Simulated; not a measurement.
## Molecular dynamics of Sr₂Li₃Ta₄O₁₄

Input:

```yaml
crystal:
  lattice:
    - [3.9407, 0.0, 0.0]
    - [0.0, 3.9407, 0.0]
    - [0.0, 0.0, 18.059364]
  atoms:
    - { symbol: Li, position: [0.59496816, 0.00829706, 0.25103789] }
    - { symbol: Sr, position: [-0.05589885, 0.01064583, 0.01398565] }
    - { symbol: Ta, position: [0.02445404, 0.0064259, 0.60656815] }
    - { symbol: Ta, position: [0.09668838, -0.01811181, 0.36959402] }
    - { symbol: O, position: [-0.02983716, -0.0234041, 0.49393458] }
    - { symbol: O, position: [0.56926507, -0.0205245, 0.11574283] }
    - { symbol: O, position: [0.04976326, 0.48691297, 0.10939454] }
    - { symbol: O, position: [-0.01026181, 0.49156803, 0.39650813] }
    - { symbol: O, position: [0.54649717, -0.03816704, 0.38466999] }
    - { symbol: O, position: [0.01462903, -0.03715374, 0.26717212] }
    - { symbol: O, position: [-0.06537678, -0.00914556, 0.71183449] }
    - { symbol: Li, position: [0.43875612, 0.06124103, 0.76539866] }
    - { symbol: Li, position: [-0.10613189, 0.54109794, 0.70459644] }
    - { symbol: Sr, position: [0.57434025, 0.51525192, 0.4922166] }
    - { symbol: Ta, position: [0.49099784, 0.54786555, 0.13803847] }
    - { symbol: Ta, position: [0.37653591, 0.47733752, 0.88566398] }
    - { symbol: O, position: [0.48981486, 0.48961608, 0.00291036] }
    - { symbol: O, position: [0.01935584, 0.49251596, 0.60305432] }
    - { symbol: O, position: [0.50857041, -0.01513874, 0.60931519] }
    - { symbol: O, position: [0.44155268, -0.07222423, 0.87880903] }
    - { symbol: O, position: [-0.12192385, 0.4579273, 0.89727689] }
    - { symbol: O, position: [0.49945139, 0.45523163, 0.78269043] }
    - { symbol: O, position: [0.64698465, 0.49928486, 0.22681625] }
basis:
  ecutwfc: 420.0
kpoints:
  mp_grid: { grid: [2, 2, 1] }
hamiltonian:
  xc: pbe
scf:
  occupations: { method: fermi_dirac, width: 0.05 }
  lower_state_search: "off"
md:
  timestep: 1
  n_steps: 220
  ensemble: nvt_langevin
  temperature: 1950.0
  initial_velocities: maxwell_boltzmann
  seed: 593118
  friction: 0.01
```

Command:

```bash
$ dft run input.yaml --threads 1 --pin off --max-ram 3072MiB --backend cpu --events-out ev --progress --plain --runs-dir out
```

It goes on from the last frame of an earlier run, with new velocities.

Output, in part (step lines):

```
md step     0: t =     0.00 fs  T =  1865.2 K  F+E_penalty+E_count = -55397.68080429 eV  E_kin = 5.545254 eV  (18 SCF iters)
md step     1: t =     1.00 fs  T =  1841.6 K  F+E_penalty+E_count = -55397.69648954 eV  E_kin = 5.475084 eV  (11 SCF iters)
md step     2: t =     2.00 fs  T =  1887.3 K  F+E_penalty+E_count = -55397.75190145 eV  E_kin = 5.610916 eV  (12 SCF iters)
md step     3: t =     3.00 fs  T =  1997.8 K  F+E_penalty+E_count = -55397.82813370 eV  E_kin = 5.939396 eV  (13 SCF iters)
md step     4: t =     4.00 fs  T =  2024.1 K  F+E_penalty+E_count = -55397.92162774 eV  E_kin = 6.017541 eV  (13 SCF iters)
md step     5: t =     5.00 fs  T =  2016.6 K  F+E_penalty+E_count = -55398.03937352 eV  E_kin = 5.995376 eV  (11 SCF iters)
md step     6: t =     6.00 fs  T =  2057.4 K  F+E_penalty+E_count = -55398.17701216 eV  E_kin = 6.116716 eV  (11 SCF iters)
md step     7: t =     7.00 fs  T =  1959.0 K  F+E_penalty+E_count = -55398.31756185 eV  E_kin = 5.823990 eV  (12 SCF iters)
[... lines left out ...]
md step   220: t =   220.00 fs  T =  1970.6 K  F+E_penalty+E_count = -55398.08860467 eV  E_kin = 5.858610 eV  (16 SCF iters)
```

The steps, from the saved trajectory:

```tsv
time (fs)	T (K)	potential energy less start (eV)
0.0	1865	0.000
7.0	1959	-0.637
14.0	1946	-1.155
21.0	2103	-0.848
28.0	1807	0.124
35.0	1935	0.141
42.0	2066	-0.395
49.0	2112	0.274
56.0	1846	0.928
63.0	1557	1.276
70.0	2117	0.255
77.0	2397	-0.366
84.0	2281	0.033
91.0	2490	-0.196
98.0	2388	0.318
105.0	2016	0.854
112.0	1713	0.849
119.0	1882	0.255
126.0	2375	-0.772
133.0	1724	-0.454
140.0	1806	-0.271
147.0	1679	-0.008
154.0	1887	-0.164
161.0	2128	-0.207
168.0	1836	0.309
175.0	1671	0.522
182.0	1574	1.443
189.0	1412	2.087
196.0	1703	0.903
203.0	1767	0.230
210.0	1531	0.259
217.0	1840	-0.061
```

The run went to its last step. A run of 0.22 ps of so small a system gives no equilibrium averages. Limits of this set-up: coarse k mesh, odd electron count without spin.

Mean squared displacements from the first frame to the last, about the centre of mass: Li 1.36 Å², Sr 0.11 Å², Ta 0.17 Å², O 0.51 Å².

Last frame:

```xyz
23
Lattice="3.9407 0.0000 0.0000 0.0000 3.9407 0.0000 0.0000 0.0000 18.0594" Properties=species:S:1:pos:R:3
Li 2.543 1.296 5.035
Sr -0.824 -0.157 -0.017
Ta 0.070 -0.109 11.174
Ta 0.196 -0.060 6.915
O 0.083 -0.247 9.053
O 1.404 0.080 1.814
O -0.773 1.971 1.746
O 0.206 2.003 7.060
O 2.262 0.352 7.398
O 0.590 0.221 5.166
O -0.502 -0.202 12.939
Li 1.465 -0.064 13.491
Li -0.601 2.116 14.049
Sr 2.046 1.972 8.970
Ta 1.129 2.186 2.127
Ta 1.499 1.869 15.993
O 0.976 1.976 -0.196
O 0.575 1.760 11.171
O 2.125 -0.198 10.665
O 1.489 -0.137 15.971
O -0.562 1.925 15.828
O 1.463 1.783 13.954
O 0.846 2.276 3.793
```

Run time: 23 min on 1 thread of Intel(R) Xeon(R) Platinum 8488C (Sapphire Rapids), on a shared host, peak memory 0.71 GiB.
